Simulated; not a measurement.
# CH₇FOSi₂: single points with varied inputs, part 2 of 2

Gaussian basis; the settings change from run to run. Earlier steps stand in the parts before.

## Step 7: r2SCAN50/def2-TZVPP

This run has relativity set to scalar, the search for lower states set to light.

Input file in.yaml:

```yaml
crystal:
  periodic: [false, false, false]
  atoms:
    - {symbol: C, position_ang: [-1.618480, 0.307735, 1.583000]}
    - {symbol: O, position_ang: [-0.906509, 0.257598, 0.363549]}
    - {symbol: Si, position_ang: [0.550366, -0.440876, 0.158446]}
    - {symbol: F, position_ang: [0.428320, -2.036786, 0.271978]}
    - {symbol: Si, position_ang: [1.281286, 0.132759, -1.986860]}
    - {symbol: H, position_ang: [-0.946705, 0.465215, 2.434576]}
    - {symbol: H, position_ang: [-2.322648, 1.139596, 1.534980]}
    - {symbol: H, position_ang: [-2.176518, -0.619314, 1.740718]}
    - {symbol: H, position_ang: [1.454257, -0.043898, 1.273934]}
    - {symbol: H, position_ang: [1.467757, 1.606073, -2.066967]}
    - {symbol: H, position_ang: [2.582421, -0.529378, -2.271090]}
    - {symbol: H, position_ang: [0.283353, -0.293724, -3.002364]}
basis:
  gaussian: {orbitals: def2-TZVPP}
hamiltonian: {xc: {name: r2SCAN50}, pseudopotentials: {relativity: scalar}}
scf: {lower_state_search: light}
output: {forces: true}
```

Run with:

```
$ dft run in.yaml --threads 4 --pin off --events-out ev --progress --plain --max-ram 10444MiB
```

The program printed:

```text
Functional definition: r2SCAN50
  name "r2SCAN50"
  cite "Bursch, Neugebauer, Ehlert & Grimme, J. Chem. Phys. 156, 134105 (2022) doi:10.1063/5.0086040"
  cite "Furness, Kaplan, Ning, Perdew & Sun, J. Phys. Chem. Lett. 11, 8208 (2020) doi:10.1021/acs.jpclett.0c02405"
  cite "Furness, Kaplan, Ning, Perdew & Sun, J. Phys. Chem. Lett. 11, 9248 (2020) doi:10.1021/acs.jpclett.0c03077"
  parent r2scan
  parameter a = 0.5
  parameter k0 = 0.174
  parameter k1 = 0.065
  parameter a1 = 4.9479
  exchange = (1 - a)*r2scan_x(k0 = k0, k1 = k1, a1 = a1) + a*exact_x
  correlation = r2scan_c
1606 factors; their error is unknown
mean field evaluation 1: about -21699.4933 eV, gradient 4.7e1 eV
mean field evaluation 2: about -21699.1820 eV, gradient 5.1e1 eV
mean field evaluation 4: about -21703.2896 eV, gradient 2.0e0 eV
mean field evaluation 8: about -21703.2977 eV, gradient 2.3e-2 eV
mean field evaluation 16: about -21703.4246 eV, gradient 2.9e-5 eV
mean field -21703.42456628 eV, -797.5861417012 hartree, gradient 3.0e-5 eV, S^2 0.000000; 0 other end points of the search recorded, 0 dependent functions left out
the calculation of the forces begins
reference -21703.42457518 eV, -797.5861420283 hartree; 29, 29 occupied and 246, 246 virtual orbitals, 1606 factors
Total energy: -21703.42457518 eV, -797.5861420283 hartree
Relativity: scalar
Atom 0 at    -1.618480     0.307735     1.583000 Å, force     0.033927    -0.010808    -0.080660 eV/Å
Atom 1 at    -0.906509     0.257598     0.363549 Å, force     0.315093    -0.283020     0.375069 eV/Å
Atom 2 at     0.550366    -0.440876     0.158446 Å, force    -0.397218    -0.294321     0.194685 eV/Å
Atom 3 at     0.428320    -2.036786     0.271978 Å, force     0.021963     0.748969    -0.041934 eV/Å
Atom 4 at     1.281286     0.132759    -1.986860 Å, force     0.053146     0.015452    -0.097357 eV/Å
Atom 5 at    -0.946705     0.465215     2.434576 Å, force    -0.202188    -0.051389    -0.303915 eV/Å
Atom 6 at    -2.322648     1.139596     1.534980 Å, force     0.248560    -0.280711     0.001385 eV/Å
Atom 7 at    -2.176518    -0.619314     1.740718 Å, force     0.201013     0.305118    -0.073079 eV/Å
Atom 8 at     1.454257    -0.043898     1.273934 Å, force    -0.186315    -0.081733    -0.222068 eV/Å
Atom 9 at     1.467757     1.606073    -2.066967 Å, force    -0.036723    -0.251567     0.019325 eV/Å
Atom 10 at     2.582421    -0.529378    -2.271090 Å, force    -0.220367     0.111650     0.046746 eV/Å
Atom 11 at     0.283353    -0.293724    -3.002364 Å, force     0.169109     0.072359     0.181803 eV/Å
Dipole moment:    -0.068372     0.242074     0.200317 e Å
```

Run time: 8 s. Hardware: 4 threads of Arm Neoverse V1, shared host; peak memory 0.89 GiB.

Largest force 0.750 eV/Å, dipole 1.54 D.

## Step 8: HSE06/cc-pVTZ-DK

Set apart from the defaults: a grid of angular degree 23.

Changes to in.yaml since step 7:

```diff
@@ -16,5 +16,4 @@
 basis:
-  gaussian: {orbitals: def2-TZVPP}
-hamiltonian: {xc: {name: r2SCAN50}, pseudopotentials: {relativity: scalar}}
-scf: {lower_state_search: light}
+  gaussian: {orbitals: cc-pVTZ-DK, final_grid: {core_spheres: 8, valence_spheres: 7, degree: 23}}
+hamiltonian: {xc: {name: HSE06}}
 output: {forces: true}
```

The command is unchanged.

The program printed:

```text
Functional definition: HSE06
  name "HSE06"
  cite "Heyd, Scuseria & Ernzerhof, J. Chem. Phys. 118, 8207 (2003) doi:10.1063/1.1564060"
  cite "Krukau, Vydrov, Izmaylov & Scuseria, J. Chem. Phys. 125, 224106 (2006) doi:10.1063/1.2404663"
  cite "Heyd & Scuseria, J. Chem. Phys. 120, 7274 (2004) doi:10.1063/1.1668634"
  cite "Ernzerhof & Perdew, J. Chem. Phys. 109, 3313 (1998) doi:10.1063/1.476928"
  cite "Perdew, Burke & Ernzerhof, Phys. Rev. Lett. 77, 3865 (1996) doi:10.1103/PhysRevLett.77.3865"
  parent pbe
  parameter a = 0.25
  parameter omega = 0.11/bohr
  # The whole range is PBE's own exchange, as in plane waves. The composition of these papers is wPBEh.
  exchange = pbe_x - a*pbe_x_sr(omega) + a*exact_x_sr(omega)
  correlation = pbe_c
1477 factors; their error is unknown
128 factors; integrals over basis functions are off by at most 6.8e-7 eV
mean field evaluation 1: about -21693.6719 eV, gradient 5.6e1 eV
mean field evaluation 2: about -21685.3374 eV, gradient 8.9e1 eV
mean field evaluation 4: about -21699.2005 eV, gradient 4.8e0 eV
mean field evaluation 8: about -21699.2884 eV, gradient 3.2e-1 eV
mean field evaluation 16: about -21699.2885 eV, gradient 5.1e-5 eV
mean field -21699.28851765 eV, -797.4341447176 hartree, gradient 5.1e-5 eV, S^2 0.000000; 0 other end points of the search recorded, 0 dependent functions left out
the calculation of the forces begins
reference -21699.28856026 eV, -797.4341462837 hartree; 29, 29 occupied and 227, 227 virtual orbitals, 1477 factors
Total energy: -21699.28856026 eV, -797.4341462837 hartree
Relativity: scalar
Atom 0 at    -1.618480     0.307735     1.583000 Å, force     0.004593    -0.010040     0.021760 eV/Å
Atom 1 at    -0.906509     0.257598     0.363549 Å, force    -0.222358     0.106607     0.002722 eV/Å
Atom 2 at     0.550366    -0.440876     0.158446 Å, force     0.208221     0.175931    -0.033162 eV/Å
Atom 3 at     0.428320    -2.036786     0.271978 Å, force    -0.032281    -0.303049     0.020820 eV/Å
Atom 4 at     1.281286     0.132759    -1.986860 Å, force     0.001414     0.002504     0.007971 eV/Å
Atom 5 at    -0.946705     0.465215     2.434576 Å, force    -0.022076     0.001066    -0.005852 eV/Å
Atom 6 at    -2.322648     1.139596     1.534980 Å, force     0.010427    -0.018030     0.002017 eV/Å
Atom 7 at    -2.176518    -0.619314     1.740718 Å, force     0.005970     0.020834     0.005135 eV/Å
Atom 8 at     1.454257    -0.043898     1.273934 Å, force     0.031073     0.011873     0.026777 eV/Å
Atom 9 at     1.467757     1.606073    -2.066967 Å, force     0.004688     0.037797    -0.008929 eV/Å
Atom 10 at     2.582421    -0.529378    -2.271090 Å, force     0.033155    -0.017128    -0.010422 eV/Å
Atom 11 at     0.283353    -0.293724    -3.002364 Å, force    -0.022828    -0.008363    -0.028837 eV/Å
Dipole moment:    -0.080721     0.220385     0.190991 e Å
```

Run time: 4.2 s. Hardware: 4 threads of Arm Neoverse V1, shared host; peak memory 0.8 GiB.

Largest force 0.305 eV/Å, dipole 1.45 D.

## Step 9: revPBE0/def2-TZVPD

Options: unrestricted orbitals, a point charge of -1.00 e beside it, D4 dispersion.

Changes to in.yaml since step 8:

```diff
@@ -16,4 +16,5 @@
 basis:
-  gaussian: {orbitals: cc-pVTZ-DK, final_grid: {core_spheres: 8, valence_spheres: 7, degree: 23}}
-hamiltonian: {xc: {name: HSE06}}
+  gaussian: {orbitals: def2-TZVPD, point_charges: [{charge: -1.00, position_ang: [5.864, -0.571, -0.127]}]}
+magnetization: {spin_polarized: true, initial_magnetization: 0}
+hamiltonian: {xc: {name: revPBE0}, dispersion: d4}
 output: {forces: true}
```

The command is unchanged.

The program printed:

```text
Functional definition: revPBE0
  name "revPBE0"
  cite "Zhang & Yang, Phys. Rev. Lett. 80, 890 (1998) doi:10.1103/PhysRevLett.80.890"
  cite "Adamo & Barone, J. Chem. Phys. 110, 6158 (1999) doi:10.1063/1.478522"
  cite "Perdew, Burke & Ernzerhof, Phys. Rev. Lett. 77, 3865 (1996) doi:10.1103/PhysRevLett.77.3865"
  parameter a = 0.25
  parameter kappa = 1.245
  parameter beta = 0.06672455060314922
  exchange = (1 - a)*pbe_x(kappa = kappa, mu = beta*pi^2/3) + a*exact_x
  correlation = pbe_c(beta = beta)
1504 factors; their error is unknown
mean field evaluation 1: about -21664.3882 eV, gradient 4.0e1 eV
mean field evaluation 2: about -21656.8267 eV, gradient 6.2e1 eV
mean field evaluation 4: about -21670.0675 eV, gradient 3.1e0 eV
mean field evaluation 8: about -21670.1000 eV, gradient 4.0e-2 eV
mean field evaluation 16: about -21670.1103 eV, gradient 9.3e-6 eV
mean field -21670.11028135 eV, -796.3618643112 hartree, gradient 9.4e-6 eV, S^2 0.000000; 0 other end points of the search recorded, 0 dependent functions left out
the calculation of the forces begins
reference -21670.11034074 eV, -796.3618664938 hartree; 29, 29 occupied and 237, 237 virtual orbitals, 1504 factors
Total energy: -21670.67063010 eV, -796.3824567482 hartree
Atom 0 at    -1.618480     0.307735     1.583000 Å, force     0.084484    -0.005194    -0.069538 eV/Å
Atom 1 at    -0.906509     0.257598     0.363549 Å, force    -0.537057     0.159077     0.105911 eV/Å
Atom 2 at     0.550366    -0.440876     0.158446 Å, force     0.779138     0.062924    -0.085883 eV/Å
Atom 3 at     0.428320    -2.036786     0.271978 Å, force    -0.189842    -0.242151     0.029537 eV/Å
Atom 4 at     1.281286     0.132759    -1.986860 Å, force     0.390751    -0.079899     0.037019 eV/Å
Atom 5 at    -0.946705     0.465215     2.434576 Å, force     0.012478    -0.003376     0.022482 eV/Å
Atom 6 at    -2.322648     1.139596     1.534980 Å, force    -0.042790     0.039153     0.011107 eV/Å
Atom 7 at    -2.176518    -0.619314     1.740718 Å, force    -0.029508    -0.040850     0.028911 eV/Å
Atom 8 at     1.454257    -0.043898     1.273934 Å, force    -0.085990     0.016011    -0.002135 eV/Å
Atom 9 at     1.467757     1.606073    -2.066967 Å, force    -0.092956     0.053932    -0.017010 eV/Å
Atom 10 at     2.582421    -0.529378    -2.271090 Å, force    -0.069926     0.002992     0.012546 eV/Å
Atom 11 at     0.283353    -0.293724    -3.002364 Å, force    -0.136116     0.015517    -0.055894 eV/Å
Dipole moment:     0.241831     0.193452     0.200273 e Å
```

It took 9.5 s on 4 threads of Arm Neoverse V1, shared host; peak memory 1 GiB.

Largest force 0.786 eV/Å, dipole 1.77 D, ⟨S²⟩ 0.000.

## Step 10: All runs side by side

```
              level  charge  multiplicity               geometry  functions  energy (eV)   time
        RPBE/6-31G*       0             1                relaxed         97   -21670.617  1.1 s
      r2SCAN/STO-3G      -1             2                relaxed         40   -21395.828  1.9 s
   revPBE/6-31++G**       0             1   shaken, point charge        145   -21666.670  1.4 s
 B97M-V/aug-cc-pVTZ       0             1                relaxed        399   -21670.154   21 s
   BHLYP/cc-pVTZ-DK       0             1                relaxed        256   -21710.532   17 s
r2SCAN50/def2-TZVPP       0             1                relaxed        275   -21703.425    8 s
   HSE06/cc-pVTZ-DK       0             1                relaxed        256   -21699.289  4.2 s
 revPBE0/def2-TZVPD       0             1  relaxed, point charge        266   -21670.671  9.5 s
```

## Step 11: Outcome

This closing draws on all 2 parts.

```
                                         quantity                     value
                                             runs                         8
                                         quickest        RPBE/6-31G*, 1.1 s
                                          slowest  B97M-V/aug-cc-pVTZ, 21 s
spread of total energies, same state and geometry                   40.4 eV
                  dipole, same state and geometry            1.45 to 1.54 D
```

What this shows: B97M-V/aug-cc-pVTZ took 19 times as long as RPBE/6-31G*. The jobs differ in tasks and options as well as level. The totals spread over 40 eV; they can't be compared across methods or bases. Some of these runs are scalar-relativistic and others not, which shifts the totals of all-electron atoms past neon by eV; core potentials, where a basis has them, take the core out of the total altogether. At the PBE0-D4/def2-TZVP geometry and in the same state, runs without warnings or point charges leave forces up to 1.25 eV/Å (RPBE/6-31G*). At that geometry and state the dipole changes by 6 % between the lowest and highest value.
